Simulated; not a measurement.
# C₂H₁₀BOP: one molecule under many settings, part 2 of 2

Gaussian basis; the settings change from run to run. Earlier steps stand in the parts before.

**9. HSE06/x2c-TZVPPall**

Options: charge +1, multiplicity 2.

Input file in.yaml:

```yaml
crystal:
  periodic: [false, false, false]
  atoms:
    - {symbol: C, position_ang: [-1.356853, 0.050045, 1.438879]}
    - {symbol: B, position_ang: [-0.382890, -0.740375, 0.488276]}
    - {symbol: C, position_ang: [1.105444, -1.042907, 0.882012]}
    - {symbol: O, position_ang: [-0.803178, -1.195315, -0.729936]}
    - {symbol: P, position_ang: [0.661855, 1.701820, -1.778982]}
    - {symbol: H, position_ang: [-1.087795, 1.112541, 1.402531]}
    - {symbol: H, position_ang: [-2.414678, -0.026118, 1.169164]}
    - {symbol: H, position_ang: [-1.247220, -0.254478, 2.483334]}
    - {symbol: H, position_ang: [1.126257, -1.779275, 1.694364]}
    - {symbol: H, position_ang: [1.603643, -0.151560, 1.275058]}
    - {symbol: H, position_ang: [1.694517, -1.442348, 0.054535]}
    - {symbol: H, position_ang: [-1.727932, -0.997403, -0.899227]}
    - {symbol: H, position_ang: [1.340548, 2.694857, -2.534359]}
    - {symbol: H, position_ang: [1.630395, 0.703251, -2.050367]}
    - {symbol: H, position_ang: [-0.164113, 1.316565, -2.865779]}
basis:
  gaussian: {orbitals: x2c-TZVPPall}
total_charge: 1
magnetization: {spin_polarized: true, initial_magnetization: 1}
hamiltonian: {xc: {name: HSE06}}
output: {forces: true}
```

Run with:

```bash
dft run in.yaml --threads 4 --pin off --events-out ev --progress --plain --max-ram 10444MiB
```

Log:

```text
Functional definition: HSE06
  name "HSE06"
  cite "Heyd, Scuseria & Ernzerhof, J. Chem. Phys. 118, 8207 (2003) doi:10.1063/1.1564060"
  cite "Krukau, Vydrov, Izmaylov & Scuseria, J. Chem. Phys. 125, 224106 (2006) doi:10.1063/1.2404663"
  cite "Heyd & Scuseria, J. Chem. Phys. 120, 7274 (2004) doi:10.1063/1.1668634"
  cite "Ernzerhof & Perdew, J. Chem. Phys. 109, 3313 (1998) doi:10.1063/1.476928"
  cite "Perdew, Burke & Ernzerhof, Phys. Rev. Lett. 77, 3865 (1996) doi:10.1103/PhysRevLett.77.3865"
  parent pbe
  parameter a = 0.25
  parameter omega = 0.11/bohr
  # The whole range is PBE's own exchange, as in plane waves. The composition of these papers is wPBEh.
  exchange = pbe_x - a*pbe_x_sr(omega) + a*exact_x_sr(omega)
  correlation = pbe_c
1573 factors; their error is unknown
139 factors; integrals over basis functions are off by at most 5.3e-7 eV
mean field evaluation 1: about -14236.8137 eV, gradient 7.1e1 eV
mean field evaluation 2: about -14060.1419 eV, gradient 1.6e2 eV
mean field evaluation 4: about -14257.1661 eV, gradient 1.1e1 eV
mean field evaluation 8: about -14257.8527 eV, gradient 5.5e0 eV
mean field evaluation 16: about -14258.1337 eV, gradient 2.0e-1 eV
mean field evaluation 32: about -14258.0895 eV, gradient 1.5e-1 eV
mean field -14258.15155452 eV, -523.9774051063 hartree, gradient 1.6e-5 eV, S^2 0.753666; 1 other end points of the search recorded, 0 dependent functions left out
the calculation of the forces begins
reference -14258.15160061 eV, -523.9774068001 hartree; 25, 24 occupied and 281, 282 virtual orbitals, 1573 factors
Total energy: -14258.15160061 eV, -523.9774068001 hartree
Relativity: scalar
Atom 0 at    -1.356853     0.050045     1.438879 Å, force    -0.435154     0.517626     0.866480 eV/Å
Atom 1 at    -0.382890    -0.740375     0.488276 Å, force    -0.489552    -0.997456    -1.713491 eV/Å
Atom 2 at     1.105444    -1.042907     0.882012 Å, force     1.049637     0.177753     0.738644 eV/Å
Atom 3 at    -0.803178    -1.195315    -0.729936 Å, force     0.217459     0.922974     0.999365 eV/Å
Atom 4 at     0.661855     1.701820    -1.778982 Å, force     0.718066    -0.342089    -1.828191 eV/Å
Atom 5 at    -1.087795     1.112541     1.402531 Å, force     0.230994    -0.000988    -0.109607 eV/Å
Atom 6 at    -2.414678    -0.026118     1.169164 Å, force     0.117452    -0.240143    -0.183268 eV/Å
Atom 7 at    -1.247220    -0.254478     2.483334 Å, force     0.078691    -0.043632    -0.091770 eV/Å
Atom 8 at     1.126257    -1.779275     1.694364 Å, force    -0.232137     0.070586    -0.008292 eV/Å
Atom 9 at     1.603643    -0.151560     1.275058 Å, force    -0.061126    -0.047655     0.049035 eV/Å
Atom 10 at     1.694517    -1.442348     0.054535 Å, force    -0.281467     0.012576    -0.233508 eV/Å
Atom 11 at    -1.727932    -0.997403    -0.899227 Å, force    -0.246517    -0.336763    -0.234625 eV/Å
Atom 12 at     1.340548     2.694857    -2.534359 Å, force    -0.126808     0.428376     0.613384 eV/Å
Atom 13 at     1.630395     0.703251    -2.050367 Å, force    -0.010864    -0.152357     0.668475 eV/Å
Atom 14 at    -0.164113     1.316565    -2.865779 Å, force    -0.528674     0.031193     0.467368 eV/Å
Dipole moment:     0.015639     0.541428    -0.324781 e Å
```

It took 21 s on 4 threads of Arm Neoverse V1, shared host; peak memory 1.2 GiB.

Largest force 2.042 eV/Å, ⟨S²⟩ 0.754.

**10. PBE/def2-TZVP**

Options: atoms shaken by 0.15 Å, a grid of angular degree 11, D3(BJ) dispersion.

Input file in.yaml:

```yaml
crystal:
  periodic: [false, false, false]
  atoms:
    - {symbol: C, position_ang: [-1.583724, 0.313504, 1.578463]}
    - {symbol: B, position_ang: [-0.087551, -0.818310, 0.542214]}
    - {symbol: C, position_ang: [1.106708, -0.935224, 0.901714]}
    - {symbol: O, position_ang: [-0.713987, -1.234985, -0.433300]}
    - {symbol: P, position_ang: [0.593932, 1.549015, -1.746117]}
    - {symbol: H, position_ang: [-0.960388, 1.094549, 1.481060]}
    - {symbol: H, position_ang: [-2.451786, 0.043569, 1.134775]}
    - {symbol: H, position_ang: [-1.515304, -0.202013, 2.530781]}
    - {symbol: H, position_ang: [1.002860, -1.626049, 1.539981]}
    - {symbol: H, position_ang: [1.385830, 0.185303, 1.484285]}
    - {symbol: H, position_ang: [1.856638, -1.770839, -0.084028]}
    - {symbol: H, position_ang: [-1.617457, -0.794181, -0.772967]}
    - {symbol: H, position_ang: [1.377092, 2.583311, -2.612288]}
    - {symbol: H, position_ang: [1.679520, 0.831181, -2.341454]}
    - {symbol: H, position_ang: [-0.052264, 1.224353, -2.797642]}
basis:
  gaussian: {orbitals: def2-TZVP, final_grid: {core_spheres: 5, valence_spheres: 4, degree: 11}}
hamiltonian: {xc: {name: PBE}, dispersion: d3bj}
output: {forces: true}
```

Same command.

Log, shortened:

```text
Functional definition: PBE
  name "PBE"
  cite "Perdew, Burke & Ernzerhof, Phys. Rev. Lett. 77, 3865 (1996) doi:10.1103/PhysRevLett.77.3865"
  parent pbe
[...]
1390 factors; their error is unknown
[...]
mean field -14233.79085176 eV, -523.0821657921 hartree, gradient 3.7e-5 eV, S^2 0.000000; 0 other end points of the search recorded, 0 dependent functions left out
[...]
reference -14233.79088372 eV, -523.0821669669 hartree; 25, 25 occupied and 196, 196 virtual orbitals, 1390 factors
Total energy: -14234.11264884 eV, -523.0939916169 hartree
Atom 0 at    -1.583724     0.313504     1.578463 Å, force     3.465106    -4.116933     1.570377 eV/Å
Atom 1 at    -0.087551    -0.818310     0.542214 Å, force   -13.644719     5.359597     0.915224 eV/Å
Atom 2 at     1.106708    -0.935224     0.901714 Å, force    15.951158     4.397027    -0.898015 eV/Å
[...]
Atom 5 at    -0.960388     1.094549     1.481060 Å, force     1.219265     3.386937    -0.449799 eV/Å
Atom 6 at    -2.451786     0.043569     1.134775 Å, force    -2.833199     0.045534    -1.889368 eV/Å
Atom 7 at    -1.515304    -0.202013     2.530781 Å, force     0.022064     0.190309     0.594493 eV/Å
Atom 8 at     1.002860    -1.626049     1.539981 Å, force     0.169806    -5.461847     6.253012 eV/Å
Atom 9 at     1.385830     0.185303     1.484285 Å, force     0.221175    -3.386908    -1.843239 eV/Å
Atom 10 at     1.856638    -1.770839    -0.084028 Å, force    -1.370822     2.749111     2.403795 eV/Å
Atom 11 at    -1.617457    -0.794181    -0.772967 Å, force     2.853687    -1.601152     1.679520 eV/Å
Atom 12 at     1.377092     2.583311    -2.612288 Å, force    -1.298805    -0.451029     1.172038 eV/Å
Atom 13 at     1.679520     0.831181    -2.341454 Å, force     0.111842    -0.736260     0.619316 eV/Å
Atom 14 at    -0.052264     1.224353    -2.797642 Å, force    -2.616114    -1.041307    -3.681219 eV/Å
Dipole moment:     0.001357    -0.094417    -0.247314 e Å
```

Wall time 1.6 s (4 threads of Arm Neoverse V1, shared host); peak memory 0.26 GiB.

Largest force 16.570 eV/Å, dipole 1.27 D.

**11. All runs side by side**

```
                level  charge  multiplicity               geometry  functions  energy (eV)     time
r2SCAN50/x2c-TZVPPall       0             1                relaxed        306   -14273.260     64 s
  wB97X-V/aug-cc-pVDZ       1             2                relaxed        209   -14238.252  2.5 min
         B2PLYP/6-31G       0             3                relaxed         69   -14229.212     11 s
  r2SCANh/aug-pcseg-2       0             1                relaxed        464   -14249.396     24 s
    HSE06/def2-mTZVPP       0             1                 scaled        158   -14239.395      3 s
      revPBE0/cc-pVTZ      -1             2  relaxed, point charge        294   -14256.558      9 s
   B2GP-PLYP/def2-SVP       1             2                relaxed        124   -14244.617     12 s
   HSE06/x2c-TZVPPall       1             2                relaxed        306   -14258.152     21 s
        PBE/def2-TZVP       0             1                 shaken        221   -14234.113    1.6 s
```

**12. What came out**

The summary covers parts 1 to 2.

| quantity | value |
| --- | --- |
| runs | 9 |
| quickest | PBE/def2-TZVP, 1.6 s |
| slowest | wB97X-V/aug-cc-pVDZ, 2.5 min |
| spread of total energies, same state and geometry | 23.9 eV |
| dipole, same state and geometry | 1.00 to 1.06 D |

What this shows: Run time spans a factor of 92, from PBE/def2-TZVP to wB97X-V/aug-cc-pVDZ. The jobs differ in tasks and options as well as level. Total energies at one charge and spin differ by 24 eV between levels, so only differences within one level mean anything. Some of these runs are scalar-relativistic and others not, which shifts the totals of all-electron atoms past neon by eV; core potentials, where a basis has them, take the core out of the total altogether. 
